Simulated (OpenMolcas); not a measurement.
# Pd²⁺ among point charges: CASSCF and CASPT2 levels and susceptibility

Aim: the splitting of the states of Pd²⁺ in the field of 2 point charges, its lowest levels with spin-orbit coupling and its magnetic susceptibility.

The numbers are computed with OpenMolcas 26.06 (state-averaged CASSCF and CASPT2, spin-orbit coupling by RASSI with atomic mean-field integrals), except any that are marked as measured or tabulated.

## 1. Starting point

```
Species                           : Pd²⁺ (palladium, Z = 46, 44 electrons)
Basis                             : ANO-RCC-VTZP [7s6p4d2f1g], 68 functions
Scalar Hamiltonian                : DKH2, point nucleus
Inactive shells                   : 1s 2s 2p 3s 3p 3d 4s 4p
Active space                      : 8 electrons in 5 orbitals (4d)
Some configurations of this space : 4d⁸
Orbitals                          : optimised for each spin and parity, averaged over all roots
```

Outer shells as boxes (Hund's rule):

4d8
```
4d [↑↓][↑↓][↑↓][↑ ][↑ ]
```

The ion sits among 2 point charges of -1 e arranged as a linear pair (D∞h), 1.89 Å from the ion.

Each step is its own input file, run in one work folder so that later steps find the files of earlier ones. Labels, J, g values, rates, χT and fits are worked out afterwards by a script from the matrices that RASSI stores. The input lists half of the charges; inversion (Group=XYZ) makes the rest.

## 2. GATEWAY and SEWARD: basis and integrals

a.inp reads:

```
&GATEWAY
Coord
1

Pd 0.0 0.0 0.0
Basis=ANO-RCC-VTZP
Group=XYZ
NoMove
AngMom=0.0 0.0 0.0
AMFI
XField
1 Angstrom 0
0.000000 0.000000 1.890000 -1.000000
&SEWARD
```

Started as:

```
> OMP_NUM_THREADS=1 MOLCAS_MEM=1689 MOLCAS_PROJECT=a pymolcas a.inp > a.log
```

The log of the run:

```text
Basis set label: PD.ANO-RCC...7S6P4D2F1G.

      Electronic valence basis set:
      ------------------
      Associated Effective Charge  46.000000 au
      Associated Actual Charge     46.000000 au
      Nuclear Model: Point charge

      Shell  nPrim  nBasis  Cartesian Spherical Contaminant
         s      21       7        X
         p      18       6        X
         d      13       4                 X
         f       6       2                 X
         g       4       1                 X
                  Relativistic Douglas-Kroll-Hess integrals:
                    - DKH order of Hamiltonian: 2
                    - DKH order of Properties : 0
                  Atomic mean-field integrals
```

## 3. Reference wave functions, triplets of even parity, 10 roots

a.inp reads:

```
&RASSCF
FileOrb=start.orb
Symmetry=1
Spin=3
nActEl=8 0 0
Inactive=9 9
Ras2=5 0
CIRoot=10 10 1
SDav=10
CIMx=300
Iter=120 100
PrWF=0.3
OrbListing=Nothing
MaxOrb=0
>>> COPY $Project.JobIph JOB001
```

start.orb holds the contracted functions of the basis, ordered by shell, or the orbitals of the step before.

The log of the run, cut to the lines that bear on the results:

```text
[...]
      Number of active orbitals                  5
[...]
      Spin quantum number                      1.0
[...]
      Active orbitals                            5   0
[...]
      Number of CSFs                            10
      Number of root(s) required                10
[...]
      Convergence after 11 iterations
[...]
      Natural orbitals and occupation numbers for root  1
      sym 1:   1.133440   1.866560   1.133440   1.866560   2.000000
      Natural orbitals and occupation numbers for root  2
      sym 1:   1.866560   1.133440   2.000000   1.866560   1.133440
      Natural orbitals and occupation numbers for root  3
      sym 1:   1.061494   1.061494   2.000000   1.938506   1.938506
::    RASSCF root number  1 Total energy:  -5042.19163005
::    RASSCF root number  2 Total energy:  -5042.19163005
::    RASSCF root number  3 Total energy:  -5042.18660330
[...]
::    RASSCF root number  7 Total energy:  -5042.16468241
::    RASSCF root number  8 Total energy:  -5042.11970473
::    RASSCF root number  9 Total energy:  -5042.11970473
::    RASSCF root number 10 Total energy:  -5042.07928183
```

## 4. Reference wave functions, singlets of even parity, 15 roots

a.inp reads:

```
&RASSCF
FileOrb=start.orb
Symmetry=1
Spin=1
nActEl=8 0 0
Inactive=9 9
Ras2=5 0
CIRoot=15 15 1
SDav=15
CIMx=300
Iter=120 100
PrWF=0.3
OrbListing=Nothing
MaxOrb=0
>>> COPY $Project.JobIph JOB002
```

Started as:

```
> OMP_NUM_THREADS=1 MOLCAS_MEM=1689 MOLCAS_PROJECT=a pymolcas a.inp > a.log
```

The log of the run, cut to the lines that bear on the results:

```text
[...]
      Number of active orbitals                  5
[...]
      Spin quantum number                      0.0
[...]
      Active orbitals                            5   0
[...]
      Number of CSFs                            15
      Number of root(s) required                15
[...]
      Convergence after  7 iterations
[...]
      Natural orbitals and occupation numbers for root  1
      sym 1:   1.891794   1.993392   1.993392   1.891794   0.229628
      Natural orbitals and occupation numbers for root  2
      sym 1:   1.926419   1.073581   2.000000   1.926419   1.073581
      Natural orbitals and occupation numbers for root  3
      sym 1:   1.073581   2.000000   1.926419   1.926419   1.073581
::    RASSCF root number  1 Total energy:  -5042.15114380
::    RASSCF root number  2 Total energy:  -5042.13676267
::    RASSCF root number  3 Total energy:  -5042.13676267
[...]
::    RASSCF root number 12 Total energy:  -5042.07879552
::    RASSCF root number 13 Total energy:  -5042.05207246
::    RASSCF root number 14 Total energy:  -5042.05207246
::    RASSCF root number 15 Total energy:  -5041.95497714
```

## 5. State interaction with spin-orbit coupling

a.inp reads:

```
&RASSI
NrOfJobIphs=2 10 15
1 2 3 4 5 6 7 8 9 10
1 2 3 4 5 6 7 8 9 10 11 12 13 14 15
IphNames
JOB001
JOB002
EJob
SpinOrbit
DIPRint=1.0
SOCoupling=1000.0
Subsets=2
Property=9
'ANGMOM' 1 'ANGMOM' 2 'ANGMOM' 3 'MLTPL  1' 1 'MLTPL  1' 2 'MLTPL  1' 3
'AMFI' 1 'AMFI' 2 'AMFI' 3
SOProperty=3
'ANGMOM' 1 'ANGMOM' 2 'ANGMOM' 3
```

Started as:

```
> OMP_NUM_THREADS=1 MOLCAS_MEM=1689 MOLCAS_PROJECT=a pymolcas a.inp > a.log
```

The log of the run:

```text
SPIN-FREE ENERGIES:
  (Shifted by EMIN (a.u.) =      -5042.1916300508)

 SF State       Relative EMIN(au)   Rel lowest level(eV)    D:o, cm**(-1)      L_eff

     1             0.0000000000        0.0000000000              0.0000         2.8
     2             0.0000000000        0.0000000000              0.0000         2.8
     3             0.0050267527        0.1367849102           1103.2447         2.9
     4             0.0085398175        0.2323802729           1874.2733         3.0
     5             0.0085398175        0.2323802729           1874.2733         3.0
     6             0.0269476398        0.7332826348           5914.3233         3.0
     7             0.0269476398        0.7332826348           5914.3233         3.0
    11             0.0404862539        1.1016870938           8885.7057         3.0
    12             0.0548673828        1.4930175468          12041.9986         3.1
    13             0.0548673828        1.4930175468          12041.9986         3.1
    14             0.0635213415        1.7285037583          13941.3230         2.1
    15             0.0635213415        1.7285037583          13941.3230         2.1
     8             0.0719253169        1.9571875802          15785.7824         1.3
     9             0.0719253169        1.9571875802          15785.7824         1.3
    16             0.0909908588        2.4759874049          19970.1852         3.9
    17             0.0909908588        2.4759874049          19970.1852         3.9
    18             0.0910082609        2.4764609382          19974.0045         3.2
    19             0.0926827573        2.5220263072          20341.5140         3.1
    20             0.0926827573        2.5220263072          20341.5140         3.1
    10             0.1123482170        3.0571507276          24657.5835         1.1
    21             0.1128345283        3.0703839312          24764.3165         4.0
    22             0.1128345283        3.0703839312          24764.3165         4.0
    23             0.1395575906        3.7975555026          30629.3508         4.0
    24             0.1395575906        3.7975555026          30629.3508         4.0
    25             0.2366529121        6.4396537985          51939.3107         0.2
     Dipole printing threshold changed to   1.00000000E+00
Eigenvalues of complex Hamiltonian:
   -----------------------------------
  (Shifted by EMIN (a.u.) =      -5042.1916300508)

 SO State       Relative EMIN(au)   Rel lowest level(eV)    D:o, cm**(-1)     J-value

     1            -0.0083633839        0.0000000000              0.0000         3.8
     2            -0.0081393286        0.0060968554             49.1745         3.7
     3            -0.0081393286        0.0060968554             49.1745         3.7
     4            -0.0075727573        0.0215140456            173.5225         3.3
     5            -0.0075727573        0.0215140456            173.5225         3.3
     6             0.0000921433        0.2300866159           1855.7737         2.7
     7             0.0000921433        0.2300866159           1855.7737         2.7
     8             0.0034021612        0.3201567929           2582.2387         2.8
     9             0.0086521987        0.4630175919           3734.4887         2.7
    10             0.0086521987        0.4630175919           3734.4887         2.7
    11             0.0101271043        0.5031518168           4058.1931         2.3
    12             0.0101271043        0.5031518169           4058.1931         2.3
    13             0.0125776747        0.5698352341           4596.0311         2.0
    14             0.0164073544        0.6740461291           5436.5487         1.5
    15             0.0164073544        0.6740461291           5436.5487         1.5
    16             0.0170614140        0.6918439957           5580.0981         1.9
    17             0.0170614140        0.6918439957           5580.0981         1.9
    18             0.0282699601        0.9968440735           8040.0897         1.5
    19             0.0282699601        0.9968440735           8040.0897         1.5
    20             0.0347619235        1.1734993974           9464.9109         1.3
    21             0.0347619235        1.1734993974           9464.9109         1.3
    22             0.0430015628        1.3977114051          11273.3027         3.0
    23             0.0545767396        1.7126880122          13813.7604         2.8
    24             0.0545767396        1.7126880121          13813.7604         2.8
    25             0.0609329455        1.8856491855          15208.7864         1.2
    26             0.0609329455        1.8856491856          15208.7864         1.2
    27             0.0710502746        2.1609557347          17429.2834         2.2
    28             0.0710502746        2.1609557346          17429.2834         2.2
    29             0.0729722351        2.2132549458          17851.1050         1.8
    30             0.0750454418        2.2696697717          18306.1213         1.5
    31             0.0750454418        2.2696697718          18306.1213         1.5
    32             0.0752258303        2.2745783937          18345.7120         1.3
    33             0.0920291021        2.7318187132          22033.6039         2.9
    34             0.0920909409        2.7335014330          22047.1759         3.3
    35             0.0920909409        2.7335014329          22047.1759         3.3
    36             0.0951092900        2.8156348958          22709.6270         2.7
    37             0.0951092900        2.8156348958          22709.6270         2.7
    38             0.1132572077        3.3094648934          26692.6345         2.8
    39             0.1132572077        3.3094648934          26692.6345         2.8
    40             0.1133247937        3.3113040039          26707.4679         1.6
    41             0.1137823306        3.3237542159          26807.8857         1.4
Weights of the five most important spin-orbit-free states for each spin-orbit state.

 SO State  Total energy (au)           Spin-free states, spin, and weights
 -------------------------------------------------------------------------------------------------------
    1        -0.008363       3 1.0  0.4128    1 1.0  0.2815    2 1.0  0.2815   11 0.0  0.0235   18 0.0  0.0004
    2        -0.008139       2 1.0  0.5707    3 1.0  0.2831    1 1.0  0.0632    4 1.0  0.0364    5 1.0  0.0364
    3        -0.008139       1 1.0  0.5707    3 1.0  0.2831    2 1.0  0.0632    5 1.0  0.0364    4 1.0  0.0364
    4        -0.007573       2 1.0  0.4007    1 1.0  0.4007    5 1.0  0.1526    4 1.0  0.0337   15 0.0  0.0030
    5        -0.007573       2 1.0  0.4007    1 1.0  0.4007    4 1.0  0.1526    5 1.0  0.0337   14 0.0  0.0030
    6         0.000092       4 1.0  0.4731    5 1.0  0.4731    7 1.0  0.0252    6 1.0  0.0252   21 0.0  0.0017
    7         0.000092       4 1.0  0.4731    5 1.0  0.4731    6 1.0  0.0252    7 1.0  0.0252   22 0.0  0.0017
    8         0.003402       2 1.0  0.5000    1 1.0  0.5000    9 1.0  0.0000    8 1.0  0.0000    3 1.0  0.0000
    9         0.008652       3 1.0  0.6682    2 1.0  0.1009    5 1.0  0.0761    4 1.0  0.0761    1 1.0  0.0752
   10         0.008652       3 1.0  0.6682    1 1.0  0.1009    4 1.0  0.0761    5 1.0  0.0761    2 1.0  0.0752
   11         0.010127       5 1.0  0.6323    4 1.0  0.1402    1 1.0  0.0934    2 1.0  0.0934    6 1.0  0.0130
   12         0.010127       4 1.0  0.6323    5 1.0  0.1402    2 1.0  0.0934    1 1.0  0.0934    7 1.0  0.0130
```

These steps: 4.1 s of run time, 1 thread of AMD EPYC 9R45 (Zen 5), shared host.

Spin-free states, with their symmetry labels:

| state | degeneracy | E (cm-1) | free-ion L (%) |
| --- | --- | --- | --- |
| 3Pi | 2 | 0 | F (89) |
| 3Sigma | 1 | 1103 | F (95) |
| 3Delta | 2 | 1874 | F (100) |
| 3Phi | 2 | 5914 | F (100) |
| 1Sigma | 1 | 8886 | D (53) |
| 1Pi | 2 | 12042 | G (50) |
| 1Delta | 2 | 13941 | D (94) |
| 3Pi | 2 | 15786 | P (89) |
| 1Delta | 2 | 19970 | G (94) |
| 1Sigma | 1 | 19974 | G (55) |
| 1Pi | 2 | 20342 | D (50) |
| 3Sigma | 1 | 24658 | P (95) |
| 1Phi | 2 | 24764 | G (100) |
| 1Gamma | 2 | 30629 | G (100) |
| 1Sigma | 1 | 51939 | S (95) |

With spin-orbit coupling:

| E (cm-1) | Degeneracy | 2S+1 | g |
| --- | --- | --- | --- |
| 0.0 | 1 | 3 |  |
| 49.2 | 2 | 3 | 0.00 0.00 2.42 |
| 173.5 | 2 | 3 | 0.00 0.00 5.60 |
| 1856 | 2 | 3 | 0.00 0.00 7.90 |
| 2582 | 1 | 3 |  |
| 3734 | 2 | 3 | 0.00 0.00 3.03 |
| 4058 | 2 | 3 | 0.00 0.00 4.33 |
| 4596 | 1 | 3 |  |
| 5437 | 2 | 3 | 0.00 0.00 10.00 |
| 5580 | 2 | 3 | 0.00 0.00 0.57 |
| 8040 | 2 | 3 | 0.00 0.00 6.10 |
| 9465 | 2 | 3 | 0.00 0.00 2.29 |
| 11273 | 1 | 1 |  |
| 13814 | 2 | 1 | 0.00 0.00 2.00 |
| 15209 | 2 | 3 | 0.00 0.00 4.75 |
| 17429 | 2 | 3 | 0.00 0.00 2.01 |
| 17851 | 1 | 3 |  |
| 18306 | 2 | 3 | 0.00 0.00 4.98 |
| 18346 | 1 | 3 |  |
| 22034 | 1 | 1 |  |
| 22047 | 2 | 1 | 0.00 0.00 4.06 |
| 22710 | 2 | 1 | 0.00 0.00 2.07 |
| 26693 | 2 | 1 | 0.00 0.00 6.01 |
| 26707 | 1 | 3 |  |

Principal g values are given for doublets only; a zero marks a field direction without first-order Zeeman splitting.

Powder χT (cm³ K/mol): 0.20 at 2 K, 0.49 at 5 K, 0.98 at 10 K, 1.83 at 20 K, 2.82 at 50 K, 3.15 at 100 K, 3.23 at 150 K, 3.26 at 200 K, 3.28 at 250 K, 3.29 at 300 K.

(Part 1 of 2 ends here.)
